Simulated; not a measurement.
# Rb2NaAlF6: one candidate structure, part 2 of 4

Where does Rb2NaAlF6 go from the start given, structure listed in a database for this formula (Fm-3m, No. 225)?

DFT r2SCAN, scalar-relativistic, plane waves, PAW.

### 3 Relaxing cell and atoms

Contents of input.yaml:

```yaml
crystal:
  lattice:
    - [0.0, 4.224639, 4.224639]
    - [4.224639, 0.0, 4.224639]
    - [4.224639, 4.224639, 0.0]
  atoms:
    - { symbol: Rb, position: [0.75, 0.75, 0.75] }
    - { symbol: Rb, position: [0.25, 0.25, 0.25] }
    - { symbol: Na, position: [0.5, 0.5, 0.5] }
    - { symbol: Al, position: [0.0, 0.0, 0.0] }
    - { symbol: F, position: [0.781097, 0.218903, 0.218903] }
    - { symbol: F, position: [0.218903, 0.218903, 0.781097] }
    - { symbol: F, position: [0.218903, 0.781097, 0.781097] }
    - { symbol: F, position: [0.218903, 0.781097, 0.218903] }
    - { symbol: F, position: [0.781097, 0.218903, 0.781097] }
    - { symbol: F, position: [0.781097, 0.781097, 0.218903] }
basis:
  ecutwfc: 500
kpoints:
  mp_grid: { grid: [6, 6, 6] }
hamiltonian:
  xc: r2scan
scf:
  occupations: { method: gaussian, width: 0.02 }
output:
  forces: true
  stress: true
  eigenvalues: true
relax:
  adjacent_minimum: "off"
  f_tol: 0.01
  max_steps: 80
  cell: { stress_tol: 0.05 }
```

Started as:

```sh
$ dft run input.yaml --threads 1 --pin off --max-ram 2560MiB --backend cpu --events-out ev --progress --plain --runs-dir out
```

Standard output:

```text
Warning: RAYON_NUM_THREADS=1 ignored (pool sized by the plan → 1); use --threads N
Engine: dft, x86_64-unknown-linux-gnu
Pseudopotentials: kind: paw
Pseudopotential: Rb, paw, valence charge 9, recommended cutoff 500 eV (meta_gga), Rb.paw
Pseudopotential: Na, paw, valence charge 9, recommended cutoff 500 eV (meta_gga), Na.paw
Pseudopotential: Al, paw, valence charge 3, recommended cutoff 500 eV (meta_gga), Al.paw
Pseudopotential: F, paw, valence charge 7, recommended cutoff 500 eV (meta_gga), F.paw
Functional definition: r2SCAN
  parameter k0 = 0.174
  parameter k1 = 0.065
  parameter a1 = 4.9479
  exchange = r2scan_x(k0 = k0, k1 = k1, a1 = a1)
  correlation = r2scan_c
Crystal: 10 atoms, lattice volume = 150.799 Å³
Basis set: ecut = 500 eV, 3839 PW (Γ), exchange–correlation on 180×180×180 points (64 copies of the dense FFT grid, shifted against one another)
Bands: 46, of which v1, the nominal top of the filled ones, is band 36 counted from 1 (35 counted from 0)
Symmetry: 48 space group operations
Space group: Fm-3m (ITA 225), of the structure as read, at distance tolerance 5.3e-5 Å
k-points: 16 of 216
Non-local potential: Rb, projectors of the file, l = 0: 3, l = 1: 2, l = 2: 2
Non-local potential: Na, projectors of the file, l = 0: 3, l = 1: 2, l = 2: 1
Non-local potential: Al, projectors of the file, l = 0: 2, l = 1: 2, l = 2: 1
Non-local potential: F, projectors of the file, l = 0: 2, l = 1: 2, l = 2: 1
PAW form: soft (Blöchl's): semilocal exchange-correlation on the pseudo side does not see the compensation charge
PAW frozen core: Rb, regenerated for the run's functional (the file was generated under x = pbe(κ = 0.804, μ = 0.2195149727645171), c = pbe(β = 0.06672455060314922))
PAW frozen core: Na, regenerated for the run's functional (the file was generated under x = pbe(κ = 0.804, μ = 0.2195149727645171), c = pbe(β = 0.06672455060314922))
PAW frozen core: Al, regenerated for the run's functional (the file was generated under x = pbe(κ = 0.804, μ = 0.2195149727645171), c = pbe(β = 0.06672455060314922))
PAW frozen core: F, regenerated for the run's functional (the file was generated under x = pbe(κ = 0.804, μ = 0.2195149727645171), c = pbe(β = 0.06672455060314922))
PAW one-centre angular grid: Rb, 302 points (default); XC on 160 Gauss nodes
PAW one-centre angular grid: Na, 302 points (default); XC on 339 of its mesh's 2595 points in the sphere
PAW one-centre angular grid: Al, 302 points (default); XC on 160 Gauss nodes
PAW one-centre angular grid: F, 302 points (default); XC on 160 Gauss nodes
Initial density: superposition of atomic densities (neutral atoms: chi_scale 0, normalization atom), corrected by the library's trained network
Initial wavefunctions: pseudopotential atomic-orbital guess
Functional: x = r2scan, c = r2scan; τ floored in thin density (d = 2e-4 eV/Å³)
SCF iter   1: F=—  HF=-13460.458693 eV  |F-HF|=—  |Δ(HF+E_count)|=         —  Δρ=7.78e-3  dr2=7.66e-2  dr2_τ=2.20e-1  ethr=1.77e-3  ⟨swp⟩=8.0  Hψ=3314  notcnv=0  defer=5
preconditioner: auto → Resta (q_TF=auto, 2.412 Å⁻¹)  ε∞=2.5  [insulator: Δε(μ)=7.898 eV  Ē_g=20.410 eV  σ=0.020 eV  W_gap=1.00  n_scr=26 (ndim 8)  ℏωp=25.3 eV  f_vac=0.059  D(μ)=0.00/eV (n_scr^D=0)  ε∞_Penn≈2.5]
SCF iter   2: F=—  HF=-13460.671410 eV  |F-HF|=—  |Δ(HF+E_count)|=   2.13e-1  Δρ=3.60e-3  dr2=9.62e-3  dr2_τ=1.92e-3  ethr=1.06e-4  ⟨swp⟩=3.1  Hψ=1585  notcnv=0  defer=64
SCF iter   3: F=—  HF=-13460.670288 eV  |F-HF|=—  |Δ(HF+E_count)|=   1.12e-3  Δρ=1.25e-3  dr2=1.40e-3  dr2_τ=2.31e-4  ethr=1.34e-5  ⟨swp⟩=2.1  Hψ=1086  notcnv=0  defer=64
SCF iter   4: F=—  HF=-13460.670007 eV  |F-HF|=—  |Δ(HF+E_count)|=   2.82e-4  Δρ=2.60e-4  dr2=4.70e-5  dr2_τ=8.12e-6  ethr=1.94e-6  ⟨swp⟩=2.9  Hψ=1290  notcnv=0  defer=64
SCF iter   5: F=—  HF=-13460.670135 eV  |F-HF|=—  |Δ(HF+E_count)|=   1.28e-4  Δρ=4.92e-5  dr2=2.60e-6  dr2_τ=5.60e-7  ethr=6.53e-8  ⟨swp⟩=2.0  Hψ=1237  notcnv=0  defer=64
SCF iter   6: F=-13460.670136 eV  HF=-13460.670136 eV  |F-HF|=1.25e-7  |Δ(HF+E_count)|=   9.17e-7  Δρ=9.87e-6  dr2=6.66e-8  dr2_τ=2.05e-8  ethr=1.39e-10  ⟨swp⟩=10.2  Hψ=4325  notcnv=0
SCF 1 converged in 6 iterations: F = -13460.670136 eV  dr2 = 6.66e-8
relax step   1: F+E_penalty+E_count = -13460.67013587 eV  Δ(F+E_penalty+E_count) = +0.000e0 eV  max|allowed force component| = 2.536e-1 eV/Å  Δτ_max = 0.0000 Å  P = -3.401 GPa  Ω = 150.799 Å³  (6 SCF iters, dr2 threshold 1.00e-7 eV, accepted)
Crystal: 10 atoms, lattice volume = 144.538 Å³
Basis set: ecut = 500 eV, 3695 PW (Γ), exchange–correlation on 180×180×180 points (64 copies of the dense FFT grid, shifted against one another)
Initial density: handed on by an earlier stage of this run
Initial wavefunctions: those handed on with the density
iter 1 solved again at ethr=1.45e-5 eV; its pass at ethr=3.10e-3 eV (dr2=1.04e-2 eV) is discarded
SCF iter   1: F=—  HF=-13460.751463 eV  |F-HF|=—  |Δ(HF+E_count)|=         —  Δρ=2.89e-3  dr2=1.02e-2  dr2_τ=1.46e-1  ethr=1.45e-5  ⟨swp⟩=3.1  Hψ=3291  notcnv=0
preconditioner: auto → Resta (q_TF=auto, 2.429 Å⁻¹)  ε∞=2.6  [insulator: Δε(μ)=8.012 eV  Ē_g=20.503 eV  σ=0.020 eV  W_gap=1.00  n_scr=26 (ndim 8)  ℏωp=25.8 eV  f_vac=0.040  D(μ)=0.00/eV (n_scr^D=0)  ε∞_Penn≈2.6]
SCF iter   2: F=—  HF=-13460.754310 eV  |F-HF|=—  |Δ(HF+E_count)|=   2.85e-3  Δρ=1.49e-3  dr2=3.54e-3  dr2_τ=2.96e-4  ethr=1.42e-5  ⟨swp⟩=3.9  Hψ=1688  notcnv=0
SCF iter   3: F=—  HF=-13460.753050 eV  |F-HF|=—  |Δ(HF+E_count)|=   1.26e-3  Δρ=3.98e-4  dr2=1.27e-4  dr2_τ=3.76e-5  ethr=4.92e-6  ⟨swp⟩=3.0  Hψ=1422  notcnv=0
SCF iter   4: F=—  HF=-13460.753284 eV  |F-HF|=—  |Δ(HF+E_count)|=   2.34e-4  Δρ=1.52e-4  dr2=2.00e-5  dr2_τ=2.95e-6  ethr=1.76e-7  ⟨swp⟩=2.3  Hψ=1326  notcnv=0
SCF iter   5: F=—  HF=-13460.753285 eV  |F-HF|=—  |Δ(HF+E_count)|=   4.54e-7  Δρ=8.85e-5  dr2=6.35e-6  dr2_τ=8.42e-7  ethr=2.78e-8  ⟨swp⟩=2.0  Hψ=1264  notcnv=0
SCF iter   6: F=-13460.753284 eV  HF=-13460.753284 eV  |F-HF|=4.99e-7  |Δ(HF+E_count)|=   4.52e-7  Δρ=3.48e-5  dr2=9.92e-7  dr2_τ=8.79e-8  ethr=1.39e-9  ⟨swp⟩=4.7  Hψ=3396  notcnv=0
SCF 2 converged in 6 iterations: F = -13460.753284 eV  dr2 = 9.92e-7
relax step   2: F+E_penalty+E_count = -13460.75328383 eV  Δ(F+E_penalty+E_count) = -8.315e-2 eV  max|allowed force component| = 1.821e-1 eV/Å  Δτ_max = 0.0143 Å  P = -1.537 GPa  Ω = 144.538 Å³  energy of the carried Pulay correction = +3.609e-3 eV  (6 SCF iters, dr2 threshold 1.00e-6 eV, accepted)
Crystal: 10 atoms, lattice volume = 140.940 Å³
Basis set: ecut = 500 eV, 3527 PW (Γ), exchange–correlation on 180×180×180 points (64 copies of the dense FFT grid, shifted against one another)
iter 1 solved again at ethr=4.22e-6 eV; its pass at ethr=3.10e-3 eV (dr2=3.04e-3 eV) is discarded
SCF iter   1: F=—  HF=-13460.743659 eV  |F-HF|=—  |Δ(HF+E_count)|=         —  Δρ=1.32e-3  dr2=2.86e-3  dr2_τ=2.83e-2  ethr=4.22e-6  ⟨swp⟩=3.0  Hψ=3340  notcnv=0
preconditioner: auto → Resta (q_TF=auto, 2.439 Å⁻¹)  ε∞=2.6  [insulator: Δε(μ)=8.205 eV  Ē_g=20.627 eV  σ=0.020 eV  W_gap=1.00  n_scr=26 (ndim 8)  ℏωp=26.2 eV  f_vac=0.036  D(μ)=0.00/eV (n_scr^D=0)  ε∞_Penn≈2.6]
SCF iter   2: F=—  HF=-13460.770860 eV  |F-HF|=—  |Δ(HF+E_count)|=   2.72e-2  Δρ=7.11e-4  dr2=1.03e-3  dr2_τ=5.72e-5  ethr=3.97e-6  ⟨swp⟩=3.2  Hψ=1627  notcnv=0
SCF iter   3: F=—  HF=-13460.770489 eV  |F-HF|=—  |Δ(HF+E_count)|=   3.71e-4  Δρ=2.44e-4  dr2=4.54e-5  dr2_τ=1.05e-5  ethr=1.43e-6  ⟨swp⟩=2.1  Hψ=1321  notcnv=0
SCF iter   4: F=—  HF=-13460.770652 eV  |F-HF|=—  |Δ(HF+E_count)|=   1.63e-4  Δρ=1.06e-4  dr2=9.61e-6  dr2_τ=1.18e-6  ethr=6.30e-8  ⟨swp⟩=2.1  Hψ=1282  notcnv=0
SCF iter   5: F=—  HF=-13460.770651 eV  |F-HF|=—  |Δ(HF+E_count)|=   1.03e-6  Δρ=3.52e-5  dr2=1.19e-6  dr2_τ=1.82e-7  ethr=1.33e-8  ⟨swp⟩=2.2  Hψ=1253  notcnv=0
SCF iter   6: F=-13460.770651 eV  HF=-13460.770651 eV  |F-HF|=5.85e-9  |Δ(HF+E_count)|=   1.83e-7  Δρ=9.27e-6  dr2=9.45e-8  dr2_τ=7.42e-9  ethr=1.39e-9  ⟨swp⟩=6.3  Hψ=3252  notcnv=0
SCF 3 converged in 6 iterations: F = -13460.770651 eV  dr2 = 9.45e-8
relax step   3: F+E_penalty+E_count = -13460.77065126 eV  Δ(F+E_penalty+E_count) = -1.737e-2 eV  max|allowed force component| = 6.060e-3 eV/Å  Δτ_max = 0.0013 Å  P = +0.159 GPa  Ω = 140.940 Å³  energy of the carried Pulay correction = +5.803e-3 eV  (6 SCF iters, dr2 threshold 1.00e-6 eV, accepted)
Crystal: 10 atoms, lattice volume = 141.461 Å³
Basis set: ecut = 500 eV, 3647 PW (Γ), exchange–correlation on 180×180×180 points (64 copies of the dense FFT grid, shifted against one another)
iter 1 solved again at ethr=1.46e-7 eV; its pass at ethr=3.10e-3 eV (dr2=1.05e-4 eV) is discarded
SCF iter   1: F=—  HF=-13460.769386 eV  |F-HF|=—  |Δ(HF+E_count)|=         —  Δρ=3.45e-4  dr2=1.07e-4  dr2_τ=1.88e-3  ethr=1.46e-7  ⟨swp⟩=2.5  Hψ=2973  notcnv=0
preconditioner: auto → Resta (q_TF=auto, 2.438 Å⁻¹)  ε∞=2.6  [insulator: Δε(μ)=8.150 eV  Ē_g=20.552 eV  σ=0.020 eV  W_gap=1.00  n_scr=26 (ndim 8)  ℏωp=26.1 eV  f_vac=0.041  D(μ)=0.00/eV (n_scr^D=0)  ε∞_Penn≈2.6]
SCF iter   2: F=—  HF=-13460.770477 eV  |F-HF|=—  |Δ(HF+E_count)|=   1.09e-3  Δρ=1.70e-4  dr2=2.81e-5  dr2_τ=3.42e-6  ethr=1.46e-7  ⟨swp⟩=2.0  Hψ=1472  notcnv=0
SCF iter   3: F=—  HF=-13460.770604 eV  |F-HF|=—  |Δ(HF+E_count)|=   1.27e-4  Δρ=5.34e-5  dr2=3.12e-6  dr2_τ=3.26e-7  ethr=3.90e-8  ⟨swp⟩=2.0  Hψ=1024  notcnv=0
SCF iter   4: F=—  HF=-13460.770603 eV  |F-HF|=—  |Δ(HF+E_count)|=   4.48e-7  Δρ=1.57e-5  dr2=2.15e-7  dr2_τ=3.44e-8  ethr=4.34e-9  ⟨swp⟩=2.0  Hψ=1024  notcnv=0
SCF iter   5: F=-13460.770603 eV  HF=-13460.770603 eV  |F-HF|=6.88e-9  |Δ(HF+E_count)|=   6.79e-8  Δρ=4.78e-6  dr2=1.76e-8  dr2_τ=4.94e-9  ethr=8.82e-11  ⟨swp⟩=6.1  Hψ=3198  notcnv=0
SCF 4 converged in 5 iterations: F = -13460.770603 eV  dr2 = 1.76e-8
relax step   4: F+E_penalty+E_count = -13460.77060335 eV  Δ(F+E_penalty+E_count) = +4.791e-5 eV  max|allowed force component| = 1.028e-3 eV/Å  Δτ_max = 0.0019 Å  P = -0.007 GPa  Ω = 141.461 Å³  energy of the carried Pulay correction = +5.479e-3 eV  (5 SCF iters, dr2 threshold 6.35e-8 eV, accepted)
Initial wavefunctions: pseudopotential atomic-orbital guess (no wavefunctions were taken with the density)
iter 1 solved again at ethr=1.38e-7 eV; its pass at ethr=3.10e-3 eV (dr2=9.96e-5 eV) is discarded
SCF iter   1: F=—  HF=-13460.763985 eV  |F-HF|=—  |Δ(HF+E_count)|=         —  Δρ=2.63e-4  dr2=9.59e-6  dr2_τ=3.74e-5  ethr=1.38e-7  ⟨swp⟩=3.8  Hψ=5666  notcnv=0
preconditioner: auto → Resta (q_TF=auto, 2.438 Å⁻¹)  ε∞=2.6  [insulator: Δε(μ)=8.155 eV  Ē_g=20.560 eV  σ=0.020 eV  W_gap=1.00  n_scr=26 (ndim 8)  ℏωp=26.1 eV  f_vac=0.040  D(μ)=0.00/eV (n_scr^D=0)  ε∞_Penn≈2.6]
SCF iter   2: F=—  HF=-13460.764014 eV  |F-HF|=—  |Δ(HF+E_count)|=   2.86e-5  Δρ=1.32e-4  dr2=2.66e-6  dr2_τ=4.74e-6  ethr=1.33e-8  ⟨swp⟩=2.2  Hψ=1064  notcnv=0
SCF iter   3: F=—  HF=-13460.764140 eV  |F-HF|=—  |Δ(HF+E_count)|=   1.26e-4  Δρ=2.96e-5  dr2=3.74e-7  dr2_τ=1.55e-7  ethr=3.69e-9  ⟨swp⟩=2.0  Hψ=1264  notcnv=0
SCF iter   4: F=—  HF=-13460.764140 eV  |F-HF|=—  |Δ(HF+E_count)|=   2.34e-8  Δρ=2.69e-6  dr2=5.72e-9  dr2_τ=1.25e-9  ethr=5.20e-10  ⟨swp⟩=2.0  Hψ=1248  notcnv=0
SCF iter   5: F=—  HF=-13460.764140 eV  |F-HF|=—  |Δ(HF+E_count)|=   3.49e-9  Δρ=7.23e-7  dr2=3.89e-10  dr2_τ=5.63e-11  ethr=7.95e-12  ⟨swp⟩=2.0  Hψ=1296  notcnv=0
SCF iter   6: F=-13460.764140 eV  HF=-13460.764140 eV  |F-HF|=1.82e-12  |Δ(HF+E_count)|=  3.27e-11  Δρ=6.81e-8  dr2=4.99e-12  dr2_τ=7.54e-13  ethr=1.00e-12  ⟨swp⟩=4.2  Hψ=2570  notcnv=0
SCF 5 converged in 6 iterations: F = -13460.764140 eV  dr2 = 4.99e-12
relax step   5: F+E_penalty+E_count = -13460.76414034 eV  Δ(F+E_penalty+E_count) = +6.463e-3 eV  max|allowed force component| = 1.333e-3 eV/Å  Δτ_max = 0.0000 Å  P = +0.024 GPa  Ω = 141.461 Å³  stress off target by 2.39e-2 GPa  SCF on the basis re-selected at this cell (its energy is not comparable with the rows above)  (6 SCF iters)
basis re-selected at this cell: Δ(F+E_penalty+E_count) = +6.463e-3 eV, ΔP = +0.031 GPa vs the last step (what re-selecting the basis moved, of the pressure what is left beyond the Pulay correction that the steps carried, after the strain that the cell walked since its last selection, with what the two solves' SCF thresholds leave and, on support functions, any second-order correction that the steps lacked; it is no measure of the basis error at this ecutwfc). This SCF's stress stands 2.39e-2 GPa from its target on what of the cell is left free (relax.cell.stress_tol is 5.00e-2 GPa) and its largest allowed force component is 1.33e-3 eV/Å (relax.f_tol is 1.00e-2 eV/Å): within both
SCF converged after 6 iterations
Free energy (F): -13460.764140 eV
Harris-Foulkes:  -13460.764140 eV  (|F-HF|=1.82e-12)
Internal energy: -13460.764140 eV  (E = F + TS)
E sigma→0 (E₀):  -13460.764140 eV
Fermi energy:    5.856833 eV
--- Per-component energies (eV) ---
  E_band       = -558.286810
  E_kinetic    = 1794.871115
  E_local      = -5678.931615  (includes V_loc(G=0)·N_el)
  E_nonlocal   = 905.271509
  E_hartree    = 1995.712242
  E_xc         = -806.253703
  E_vxc        = -1097.065213  (∫ρ·V_xc dr)
  E_paw        = -7229.458291  (= ΣΔE_a)
  E_vpaw       = -548.696645  (= ΣTr[D̂ρ^β])
  E_aug_tail   = 0.005993  (compensation charges beyond the density's cutoff)
  E_vtau       = 74.833488  (kinetic-family band-sum trace: ∫τ·v_τ [+ j·A + Jᵃ·Aᵃ] dr)
  E_ewald      = -4441.412812
  E_core_change = -0.568579  (= ΣΔE_core)
  E_smearing   = -0.000000  (= −TS)
  E_closure    = 0.000000  (closes the sum)
  Σ components = -13460.764140   (vs F -13460.764140, Δ=0.00e0)
--- Forces (eV/Å), atoms counted from 1 ---
  atom   1  Rb     0.00000000     0.00000000    -0.00000000
  atom   2  Rb    -0.00000000    -0.00000000    -0.00000000
  atom   3  Na     0.00000000     0.00000000    -0.00000000
  atom   4  Al     0.00000000    -0.00000000     0.00000000
  atom   5  F      0.00133278     0.00000000     0.00000000
  atom   6  F      0.00000000     0.00000000     0.00133278
  atom   7  F     -0.00133278     0.00000000    -0.00000000
  atom   8  F      0.00000000     0.00133278     0.00000000
  atom   9  F     -0.00000000    -0.00133278    -0.00000000
  atom  10  F     -0.00000000     0.00000000    -0.00133278
  max |Σ_I F_I| component: 6.69e-18 eV/Å
--- Stress (GPa, compression-positive) ---
        0.023917      -0.000000      -0.000000
       -0.000000       0.023917       0.000000
       -0.000000      -0.000000       0.023917
  P = ⅓ Tr σ = 0.0239 GPa (0.239 kbar)
--- Band table (eV; the first three rows and the last of 16) ---
  k-point 0: bands = ["-47.4843", "-21.2337", "-21.0321", "-19.6427", "-19.2353", "-19.2353", "-19.2353", "-18.9072", "-18.9072", "-17.8383", "-17.8383", "-17.8383", "-5.0647", "-5.0647", "-5.0647", "-4.7175", "-4.7175", "-4.7175", "-2.4697", "-0.7675", "-0.7675", "-0.7675", "0.3067", "0.3067", "0.3067", "0.5182", "0.5182", "1.0993", "1.0993", "1.0993", "1.4177", "1.4177", "1.4177", "1.7795", "1.7795", "1.7795", "9.9341", "12.2183", "12.2183", "12.8865", "12.8865", "12.8865", "15.0465", "15.0465", "15.0465", "16.6520"]
  k-point 1: bands = ["-47.4843", "-21.2120", "-21.0370", "-19.6757", "-19.2224", "-19.2198", "-19.2198", "-18.9287", "-18.9287", "-17.8452", "-17.8332", "-17.8332", "-5.0235", "-5.0235", "-4.9759", "-4.7189", "-4.7189", "-4.6757", "-2.3978", "-0.8612", "-0.7417", "-0.7417", "0.1930", "0.2818", "0.2818", "0.4894", "0.4894", "1.0577", "1.0577", "1.1236", "1.2527", "1.3951", "1.3951", "1.7384", "1.7384", "1.7522", "10.2890", "12.4459", "12.4459", "12.9208", "13.1254", "13.1254", "15.0579", "15.0579", "15.1204", "16.4871"]
  k-point 2: bands = ["-47.4843", "-21.1581", "-21.0562", "-19.7389", "-19.2006", "-19.1798", "-19.1798", "-18.9805", "-18.9805", "-17.8592", "-17.8231", "-17.8231", "-4.9219", "-4.9219", "-4.7741", "-4.7397", "-4.7397", "-4.5990", "-2.2367", "-1.0626", "-0.6831", "-0.6831", "-0.0426", "0.2261", "0.2261", "0.4197", "0.4197", "0.9274", "0.9806", "0.9806", "1.1795", "1.3505", "1.3505", "1.6635", "1.6635", "1.6902", "11.1747", "12.8381", "13.0340", "13.0340", "13.6994", "13.6994", "14.9602", "14.9602", "15.2982", "15.5673"]
  k-point 15: bands = ["-47.4843", "-21.0979", "-21.0687", "-19.7775", "-19.2327", "-19.2062", "-19.2035", "-18.9759", "-18.9369", "-17.8372", "-17.8366", "-17.8345", "-4.8386", "-4.8014", "-4.7576", "-4.6657", "-4.5713", "-4.5097", "-2.0835", "-0.9117", "-0.8054", "-0.7282", "-0.2749", "-0.0194", "0.1387", "0.1739", "0.4465", "0.9144", "0.9511", "1.0389", "1.0945", "1.1456", "1.2279", "1.4573", "1.5561", "1.7023", "12.7412", "12.7475", "13.3388", "13.4954", "13.7519", "14.4508", "14.7426", "15.2736", "15.4160", "15.5202"]
--- Relaxed structure (4 steps of the walk, 4 accepted, 1 SCFs on fresh bases) ---
  F+E_penalty+E_count = -13460.76414034 eV   max|allowed force component| = 1.333e-3 eV/Å   (the final SCF, on the basis selected at the relaxed cell)
  cell:  # Å, volume = 141.4615 Å³
    - [-1.1337202773192687e-33, 4.135576483224417, 4.135576483224417]
    - [4.135576483224417, -8.980593207978477e-34, 4.135576483224417]
    - [4.135576483224417, 4.135576483224417, -4.394758378372446e-34]
  atoms:
    - { symbol: Rb, position: [0.75, 0.75, 0.75] }
    - { symbol: Rb, position: [0.25, 0.25, 0.25] }
    - { symbol: Na, position: [0.5, 0.5, 0.5] }
    - { symbol: Al, position: [-7.442496980707644e-20, -8.469048288391412e-20, 7.955772634549546e-20] }
    - { symbol: F, position: [0.7794849385147096, 0.22051506148529043, 0.22051506148529043] }
    - { symbol: F, position: [0.22051506148529043, 0.22051506148529043, 0.7794849385147096] }
    - { symbol: F, position: [0.22051506148529032, 0.7794849385147097, 0.7794849385147096] }
    - { symbol: F, position: [0.22051506148529043, 0.7794849385147096, 0.22051506148529043] }
    - { symbol: F, position: [0.7794849385147097, 0.22051506148529032, 0.7794849385147096] }
    - { symbol: F, position: [0.7794849385147097, 0.7794849385147097, 0.22051506148529032] }
```

It took 97 s on 1 thread of Intel Xeon Platinum 8259CL at 2.50GHz (Skylake/Cascade Lake), shared host; peak memory 0.91 GiB.

The steps of the relaxation:

| step | energy from step 1 (eV/cell) | largest force component (eV/Å) | pressure (GPa) | volume (Å³) |
| --- | --- | --- | --- | --- |
| 1 | 0.0000 | 0.2536 | -3.40 | 150.80 |
| 2 | -0.0831 | 0.1821 | -1.54 | 144.54 |
| 3 | -0.1005 | 0.0061 | 0.16 | 140.94 |
| 4 | -0.1005 | 0.0010 | -0.01 | 141.46 |
| 5 | -0.0940 | 0.0013 | 0.02 | 141.46 |

Step 1 is the start. Step 5 repeats the geometry before it on a plane-wave basis chosen anew for that cell, so its energy need not be comparable with the rows above.

Lengths and angles in the start's conventional setting:

|  | before | after | change |
| --- | --- | --- | --- |
| a (Å) | 8.449 | 8.271 | -2.1 % |
| b (Å) | 8.449 | 8.271 | -2.1 % |
| c (Å) | 8.449 | 8.271 | -2.1 % |
| volume (Å³/atom) | 15.08 | 14.15 | -6.2 % |
| shortest distance (Å) | 1.850 | 1.824 | -1.4 % |
| space group (0.01 Å) | Fm-3m | Fm-3m | same |

Forces and stress were held to the start's 48 operations: a distortion of lower symmetry was not tested.

(Part 2 of 4 ends here.)
